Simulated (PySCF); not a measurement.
# CdBr⁺: changing the method, part 3 of 3

PySCF 2.14.0; each run moves one setting of the base script, with the edits that it forces.

### 5 Pw91 (RKS)

Variant 3 changes functional: none (Hartree–Fock) → pw91; SCF type: RHF → RKS; step after the SCF: polarizability → analyze.

The input, input.py:

```python
from pyscf import gto, dft

mol = gto.M(
    atom='Cd 0 0 0; Br 0 0 2.432',
    basis='lanl2dz',
    ecp={'Cd': 'lanl2dz', 'Br': 'lanl2dz'},
    charge=1,
    spin=0,
    verbose=4,
)
mf = dft.RKS(mol, xc='pw91')
mf.kernel()
mf.mulliken_pop()
mf.dip_moment()
print('orbital energies (hartree):', mf.mo_energy[..., max(0, mol.nelec[1]-3):mol.nelec[0]+3].round(4))
```

Command:

```console
$ OMP_NUM_THREADS=1 python input.py
```

Output:

```text
PySCF version 2.14.0

[INPUT] verbose = 4
[INPUT] num. atoms = 2
[INPUT] num. electrons = 18
[INPUT] charge = 1
[INPUT] spin (= nelec alpha-beta = 2S) = 0
[INPUT] symmetry False subgroup None
[INPUT] Mole.unit = angstrom
[INPUT] Symbol           X                Y                Z      unit          X                Y                Z       unit  Magmom
[INPUT]  1 Cd     0.000000000000   0.000000000000   0.000000000000 AA    0.000000000000   0.000000000000   0.000000000000 Bohr   0.0
[INPUT]  2 Br     0.000000000000   0.000000000000   2.432000000000 AA    0.000000000000   0.000000000000   4.595813934942 Bohr   0.0

nuclear repulsion = 18.2775023508553
number of shells = 10
number of NR pGTOs = 44
number of NR cGTOs = 26
basis = lanl2dz
ecp = {'Cd': 'lanl2dz', 'Br': 'lanl2dz'}

******** <class 'pyscf.dft.rks.RKS'> ********
method = RKS
initial guess = minao
damping factor = 0
level_shift factor = 0
DIIS = <class 'pyscf.scf.diis.CDIIS'>
diis_start_cycle = 1
diis_space = 8
diis_damp = 0
SCF conv_tol = 1e-09
SCF conv_tol_grad = None
SCF max_cycles = 50
direct_scf = True
direct_scf_tol = 1e-13
XC library pyscf.dft.libxc version 7.0.0
    S. Lehtola, C. Steigemann, M. J.T. Oliveira, and M. A.L. Marques.,  SoftwareX 7, 1–5 (2018)
XC functionals = pw91
    J. P. Perdew. In P. Ziesche and H. Eschrig, editors, Proceedings of the 75. WE-Heraeus-Seminar and 21st Annual International Symposium on Electronic Structure of Solids, 11. Berlin, 1991. Akademie Verlag.
    J. P. Perdew, J. A. Chevary, S. H. Vosko, K. A. Jackson, M. R. Pederson, D. J. Singh, and C. Fiolhais.,  Phys. Rev. B 46, 6671 (1992)
    J. P. Perdew, J. A. Chevary, S. H. Vosko, K. A. Jackson, M. R. Pederson, D. J. Singh, and C. Fiolhais.,  Phys. Rev. B 48, 4978 (1993)
    J. P. Perdew. In P. Ziesche and H. Eschrig, editors, Proceedings of the 75. WE-Heraeus-Seminar and 21st Annual International Symposium on Electronic Structure of Solids, 11. Berlin, 1991. Akademie Verlag.
    J. P. Perdew, J. A. Chevary, S. H. Vosko, K. A. Jackson, M. R. Pederson, D. J. Singh, and C. Fiolhais.,  Phys. Rev. B 46, 6671 (1992)
    J. P. Perdew, J. A. Chevary, S. H. Vosko, K. A. Jackson, M. R. Pederson, D. J. Singh, and C. Fiolhais.,  Phys. Rev. B 48, 4978 (1993)
radial grids:
    Treutler-Ahlrichs [JCP 102, 346 (1995); DOI:10.1063/1.469408] (M4) radial grids

becke partition: Becke, JCP 88, 2547 (1988); DOI:10.1063/1.454033
pruning grids: <function nwchem_prune>
grids dens level: 3
symmetrized grids: False
atomic radii adjust function: <function treutler_atomic_radii_adjust>
small_rho_cutoff = 0
Set gradient conv threshold to 3.16228e-05
Initial guess from minao.
tot grids = 42816
init E= -48.8891663183871
  HOMO = -0.0202661556553895  LUMO = 0.0149375950620018  gap/eV = 0.95794
cycle= 1 E= -59.4538896253634  delta_E= -10.6  |g|= 2.22  |ddm|= 4.97
  HOMO = -1.12237962350164  LUMO = -0.519115973768209  gap/eV = 16.41564
cycle= 2 E= -60.4252197516702  delta_E= -0.971  |g|= 1.24  |ddm|= 3.59
  HOMO = -0.436615456024558  LUMO = -0.40507132142968  gap/eV = 0.85836
cycle= 3 E= -61.1395867943343  delta_E= -0.714  |g|= 0.414  |ddm|= 2.19
  HOMO = -0.502059005288637  LUMO = -0.397861980280583  gap/eV = 2.83535
cycle= 4 E= -61.1752274814918  delta_E= -0.0356  |g|= 0.263  |ddm|= 0.833
  HOMO = -0.445524180347216  LUMO = -0.412772779363069  gap/eV = 0.89121
cycle= 5 E= -61.2128735974213  delta_E= -0.0376  |g|= 0.0792  |ddm|= 0.499
  HOMO = -0.454369045961467  LUMO = -0.410403583679361  gap/eV = 1.19636
cycle= 6 E= -61.2169533326059  delta_E= -0.00408  |g|= 0.00382  |ddm|= 0.114
  HOMO = -0.454971200015254  LUMO = -0.410553921420928  gap/eV = 1.20866
cycle= 7 E= -61.2169598452491  delta_E= -6.51e-06  |g|= 0.00113  |ddm|= 0.00697
  HOMO = -0.454883192521477  LUMO = -0.410628379649547  gap/eV = 1.20423
cycle= 8 E= -61.2169606990698  delta_E= -8.54e-07  |g|= 9.2e-05  |ddm|= 0.00198
  HOMO = -0.454882823174697  LUMO = -0.410618078655781  gap/eV = 1.20451
cycle= 9 E= -61.2169607052226  delta_E= -6.15e-09  |g|= 1.07e-05  |ddm|= 0.000193
  HOMO = -0.454881513789428  LUMO = -0.410618254622256  gap/eV = 1.20446
cycle= 10 E= -61.2169607052945  delta_E= -7.19e-11  |g|= 7.93e-07  |ddm|= 1.48e-05
  HOMO = -0.454881147870538  LUMO = -0.410618263055819  gap/eV = 1.20445
Extra cycle  E= -61.216960705292  delta_E= 2.52e-12  |g|= 2.18e-06  |ddm|= 4.15e-06
converged SCF energy = -61.216960705292
 ** Mulliken pop  **
pop of  0 Cd 5s           0.29281
pop of  0 Cd 6s           0.41157
pop of  0 Cd 5px          0.06704
pop of  0 Cd 5py          0.06704
pop of  0 Cd 5pz          0.08087
pop of  0 Cd 6px          0.01708
pop of  0 Cd 6py          0.01708
pop of  0 Cd 6pz         -0.01027
pop of  0 Cd 4dxy         1.81461
pop of  0 Cd 4dyz         1.81221
pop of  0 Cd 4dz^2        1.80469
pop of  0 Cd 4dxz         1.81221
pop of  0 Cd 4dx2-y2      1.81461
pop of  0 Cd 5dxy         0.18539
pop of  0 Cd 5dyz         0.20210
pop of  0 Cd 5dz^2        0.21085
pop of  0 Cd 5dxz         0.20210
pop of  0 Cd 5dx2-y2      0.18539
pop of  1 Br 4s           0.48961
pop of  1 Br 5s           1.49891
pop of  1 Br 4px          1.01137
pop of  1 Br 4py          1.01137
pop of  1 Br 4pz          0.67643
pop of  1 Br 5px          0.89021
pop of  1 Br 5py          0.89021
pop of  1 Br 5pz          0.54453
 ** Mulliken atomic charges  **
charge of    0Cd =      1.01263
charge of    1Br =     -0.01263

WARN: System has nonzero charge 1; the dipole moment is origin-dependent.
Location of origin: [0. 0. 0.]

Dipole moment(X, Y, Z, Debye): -0.00000, -0.00000, -1.94739
orbital energies (hartree): [-0.5299 -0.4549 -0.4549 -0.4106 -0.2532 -0.2532]
```

It took 1.2 s on 1 thread of Arm Neoverse V2, shared host.

Outcome: E(SCF) = -61.216961 Eh, 10 cycles.

### 6 MP2

Variant 4 changes step after the SCF: polarizability → mp2.

The input, input.py:

```python
from pyscf import gto, scf, mp

mol = gto.M(
    atom='Cd 0 0 0; Br 0 0 2.432',
    basis='lanl2dz',
    ecp={'Cd': 'lanl2dz', 'Br': 'lanl2dz'},
    charge=1,
    spin=0,
    verbose=4,
)
mf = scf.RHF(mol)
mf.kernel()
mp.MP2(mf).kernel()
mf.dip_moment()
print('orbital energies (hartree):', mf.mo_energy[..., max(0, mol.nelec[1]-3):mol.nelec[0]+3].round(4))
```

Command:

```console
$ OMP_NUM_THREADS=1 python input.py
```

Output:

```text
PySCF version 2.14.0

[INPUT] verbose = 4
[INPUT] num. atoms = 2
[INPUT] num. electrons = 18
[INPUT] charge = 1
[INPUT] spin (= nelec alpha-beta = 2S) = 0
[INPUT] symmetry False subgroup None
[INPUT] Mole.unit = angstrom
[INPUT] Symbol           X                Y                Z      unit          X                Y                Z       unit  Magmom
[INPUT]  1 Cd     0.000000000000   0.000000000000   0.000000000000 AA    0.000000000000   0.000000000000   0.000000000000 Bohr   0.0
[INPUT]  2 Br     0.000000000000   0.000000000000   2.432000000000 AA    0.000000000000   0.000000000000   4.595813934942 Bohr   0.0

nuclear repulsion = 18.2775023508553
number of shells = 10
number of NR pGTOs = 44
number of NR cGTOs = 26
basis = lanl2dz
ecp = {'Cd': 'lanl2dz', 'Br': 'lanl2dz'}

******** <class 'pyscf.scf.hf.RHF'> ********
method = RHF
initial guess = minao
damping factor = 0
level_shift factor = 0
DIIS = <class 'pyscf.scf.diis.CDIIS'>
diis_start_cycle = 1
diis_space = 8
diis_damp = 0
SCF conv_tol = 1e-09
SCF conv_tol_grad = None
SCF max_cycles = 50
direct_scf = True
direct_scf_tol = 1e-13
Set gradient conv threshold to 3.16228e-05
Initial guess from minao.
init E= -46.3754073900494
  HOMO = -0.0648887965215623  LUMO = 0.0101109457076903  gap/eV = 2.04085
cycle= 1 E= -58.9575762803977  delta_E= -12.6  |g|= 1.01  |ddm|= 4.52
  HOMO = -0.736338689908487  LUMO = -0.354825614044703  gap/eV = 10.38150
cycle= 2 E= -59.2119808661614  delta_E= -0.254  |g|= 0.252  |ddm|= 1.17
  HOMO = -0.596493529220921  LUMO = -0.290776059145464  gap/eV = 8.31900
cycle= 3 E= -59.2330854967579  delta_E= -0.0211  |g|= 0.0348  |ddm|= 0.284
  HOMO = -0.594786653708391  LUMO = -0.287332489429911  gap/eV = 8.36625
cycle= 4 E= -59.2347250750801  delta_E= -0.00164  |g|= 0.0146  |ddm|= 0.0794
  HOMO = -0.589356288290502  LUMO = -0.287360449988752  gap/eV = 8.21773
cycle= 5 E= -59.2351428566087  delta_E= -0.000418  |g|= 0.00274  |ddm|= 0.0551
  HOMO = -0.588754837654436  LUMO = -0.287815371190053  gap/eV = 8.18898
cycle= 6 E= -59.2351583571037  delta_E= -1.55e-05  |g|= 0.000593  |ddm|= 0.0107
  HOMO = -0.588419633821912  LUMO = -0.287927127509447  gap/eV = 8.17682
cycle= 7 E= -59.2351588492027  delta_E= -4.92e-07  |g|= 0.000175  |ddm|= 0.00205
  HOMO = -0.588506322116686  LUMO = -0.287923156147336  gap/eV = 8.17928
cycle= 8 E= -59.2351588689467  delta_E= -1.97e-08  |g|= 3.84e-05  |ddm|= 0.000309
  HOMO = -0.588495803230489  LUMO = -0.287922973096212  gap/eV = 8.17900
cycle= 9 E= -59.2351588703374  delta_E= -1.39e-09  |g|= 4.61e-06  |ddm|= 0.000113
  HOMO = -0.588495397105759  LUMO = -0.287923106316598  gap/eV = 8.17899
cycle= 10 E= -59.2351588703557  delta_E= -1.83e-11  |g|= 5.88e-07  |ddm|= 9.95e-06
  HOMO = -0.58849539201928  LUMO = -0.287923131542151  gap/eV = 8.17899
Extra cycle  E= -59.2351588703559  delta_E= -2.27e-13  |g|= 1.94e-07  |ddm|= 1.06e-06
converged SCF energy = -59.2351588703559

******** <class 'pyscf.mp.mp2.RMP2'> ********
nocc = 9, nmo = 26
E(RMP2) = -59.3236318375979  E_corr = -0.0884729672419508
E(SCS-RMP2) = -59.3200756304797  E_corr = -0.0849167601238388
E_corr(same-spin) = -0.0245201544998101
E_corr(oppo-spin) = -0.0639528127421407

WARN: System has nonzero charge 1; the dipole moment is origin-dependent.
Location of origin: [0. 0. 0.]

Dipole moment(X, Y, Z, Debye): -0.00000, -0.00000, -3.94413
orbital energies (hartree): [-0.6319 -0.5885 -0.5885 -0.2879 -0.1519 -0.1519]
```

It took 0.67 s on 1 thread of Arm Neoverse V2, shared host.

Outcome: E(SCF) = -59.235159 Eh (no change), 10 cycles, E(MP2) − E(SCF) = -0.08847 Eh.

### 7 All runs together

This closing draws on all 3 parts.

```
                  run  E(SCF) (hartree)  from base (eV)  cycles  gap (eV)                after the SCF
                 base        -59.235159               0      10      8.18                          n/a
                CASCI        -59.235159          0.0000      10      8.18  CASCI correlation -0.001 eV
geometry optimisation        -59.235159          0.0000      10      8.18       bond 2.440 Å, 0.000 eV
           pw91 (RKS)        -61.216961  not comparable      10      1.21                          n/a
                  MP2        -59.235159          0.0000      10      8.18    MP2 correlation -2.407 eV
```

SCF columns refer to the geometry typed in the script.

Wall time on 1 thread of Arm Neoverse V2, shared host, start-up included: base 0.68 s; CASCI 0.74 s; geometry optimisation 1.7 s; pw91 (RKS) 1.2 s; MP2 0.67 s.

In words: A lower total energy from another functional means nothing by itself.
